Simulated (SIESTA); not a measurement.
The system is HfB.

```
Hf B
1.0
     0.00000    2.31000    2.31000
     2.31000    0.00000    2.31000
     2.31000    2.31000    0.00000
Hf B
1 1
Direct
  0.50000 0.50000 0.50000
  0.00000 0.00000 0.00000
```

Base run:

```yaml
Program: SIESTA 5.4.2
Functional: vdW-DF-cx
Potentials_or_basis: PseudoDojo 0.4 standard (PBE files)
Basis: DZP (energy shift 0.003 Ry; two zetas on semicore shells)
Grid_cutoff: 800 Ry
Energy_shift: 0.003 Ry
k_mesh: 10 × 10 × 10
Occupations: fermi-dirac, width 0.05 eV
Spin: no spin polarisation
```

Its results: band gap on the k mesh none (metal or under the smearing width); pressure 27.3 GPa.

Q: The run is repeated on the same cell with these changes: functional from vdW-DF-cx to vdW-DF2. What comes out?

A: Band gap on the k mesh none (metal or under the smearing width); pressure 40.5 GPa.

Caveats: short orbitals over semicore shells can move pressures by several GPa; the potentials were made for another functional, which shifts forces and pressure; spin-orbit coupling is left out, which moves the levels of the heavy elements; the basis of atomic orbitals isn't converged, which shifts pressures, moduli and gaps; the pressure on the cell as given is tens of GPa (some runs).

Wall time of the runs with 2 atoms in the input: vdW-DF2 band structure, 83 s; vdW-DF-cx band structure, 91 s. They ran on one thread of Intel Xeon 6975P-C (Granite Rapids). Launch command of the longer: `siesta HfB.fdf > HfB.out 2>&1`. The times give a sense of scale, and aren't a controlled comparison. The hosts were shared, so the times are rough.
